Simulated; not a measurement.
**SiRu2: a trial structure relaxed**

Where does SiRu2 go from the start given, structure listed in a database for this formula (Pnma, No. 62)?

Computed with an electronic-structure code (DFT PBE, scalar-relativistic, plane waves, PAW, unless a step's input says otherwise).

## (1) Starting point

The structure is orthorhombic, space group Pnma (No. 62). The conventional cell has a = 5.274 Å, b = 4.010 Å, c = 7.398 Å, α = 90.00°, β = 90.00°, γ = 90.00°. Si (site symmetry m) has 7 Ru at 2.44 to 2.50 Å as nearest neighbours. Around Ru (site symmetry m) lie 5 Si at 2.45 to 2.88 Å and 8 Ru at 2.70 to 2.84 Å. Ru (site symmetry m) has 5 Si at 2.44 to 2.83 Å and 8 Ru at 2.73 to 2.84 Å as nearest neighbours.

Coordinates:

```cif
data_structure
_symmetry_space_group_name_H-M 'Pnma'
_symmetry_Int_Tables_number 62
_cell_length_a 5.2736
_cell_length_b 4.0101
_cell_length_c 7.3978
_cell_angle_alpha 90.000
_cell_angle_beta 90.000
_cell_angle_gamma 90.000
_cell_volume 156.45
loop_
_atom_site_label
_atom_site_type_symbol
_atom_site_symmetry_multiplicity
_atom_site_Wyckoff_symbol
_atom_site_fract_x
_atom_site_fract_y
_atom_site_fract_z
_atom_site_occupancy
Si1 Si 4 c 0.29964 0.25000 0.90225 1
Ru1 Ru 4 c 0.51386 0.75000 0.78778 1
Ru2 Ru 4 c 0.83351 0.25000 0.93467 1
```

## (2) A first look at the start

input.yaml reads:

```yaml
crystal:
  lattice:
    - [5.27355362, 0.0, 0.0]
    - [0.0, 4.01013555, 0.0]
    - [0.0, 0.0, 7.3977621]
  atoms:
    - { symbol: Si, position: [0.2996397, 0.25, 0.90225402] }
    - { symbol: Si, position: [0.7003603, 0.75, 0.09774598] }
    - { symbol: Si, position: [0.7996397, 0.25, 0.59774598] }
    - { symbol: Si, position: [0.2003603, 0.75, 0.40225402] }
    - { symbol: Ru, position: [0.51386223, 0.75, 0.78778136] }
    - { symbol: Ru, position: [0.48613777, 0.25, 0.21221864] }
    - { symbol: Ru, position: [0.01386223, 0.75, 0.71221864] }
    - { symbol: Ru, position: [0.98613777, 0.25, 0.28778136] }
    - { symbol: Ru, position: [0.83350832, 0.25, 0.93467162] }
    - { symbol: Ru, position: [0.16649168, 0.75, 0.06532838] }
    - { symbol: Ru, position: [0.33350832, 0.25, 0.56532838] }
    - { symbol: Ru, position: [0.66649168, 0.75, 0.43467162] }
basis:
  ecutwfc: 420
kpoints:
  mp_grid: { grid: [4, 4, 4] }
hamiltonian:
  xc: pbe
scf:
  occupations: { method: gaussian, width: 0.1 }
  lower_state_search: "off"
output:
  forces: true
  stress: true
  eigenvalues: true
```

Command:

```sh
dft run input.yaml --threads 1 --pin off --max-ram 2560MiB --backend cpu --events-out ev --progress --plain --runs-dir out
```

Output (excerpt; [...] marks lines left out):

```text
[...]
SCF converged after 6 iterations
Free energy (F): -49577.368448 eV
[...]
E sigma→0 (E₀):  -49577.342728 eV
Entropy (-TS):   -0.051439 eV (-4.287 meV/atom)
Fermi energy:    20.045063 eV
[...]
--- Forces (eV/Å), atoms counted from 1 ---
  atom   1  Si    -0.00772681     0.00000000     0.02263599
  atom   2  Si     0.00772681     0.00000000    -0.02263599
  atom   3  Si    -0.00772681     0.00000000    -0.02263599
  atom   4  Si     0.00772681     0.00000000     0.02263599
  atom   5  Ru     0.03684171     0.00000000    -0.02210939
  atom   6  Ru    -0.03684171     0.00000000     0.02210939
  atom   7  Ru     0.03684171     0.00000000     0.02210939
  atom   8  Ru    -0.03684171     0.00000000    -0.02210939
[...]
--- Stress (GPa, compression-positive) ---
        4.265095       0.000000       0.000000
        0.000000       4.449265       0.000000
        0.000000       0.000000       5.105881
  P = ⅓ Tr σ = 4.6067 GPa (46.067 kbar)
--- Band table (eV; the first three rows and the last of 27) ---
[...]
```

It took 9.9 s on 1 thread of Intel Xeon 6975P-C (Granite Rapids), shared host; peak memory 0.6 GiB.

From the probe: pressure 4.6 GPa, largest force 0.12 eV/Å, gap on this mesh none (metal). With stress or forces this large, a rough relaxation on a coarse mesh goes ahead of the careful one.

(Part 1 of 4 ends here.)
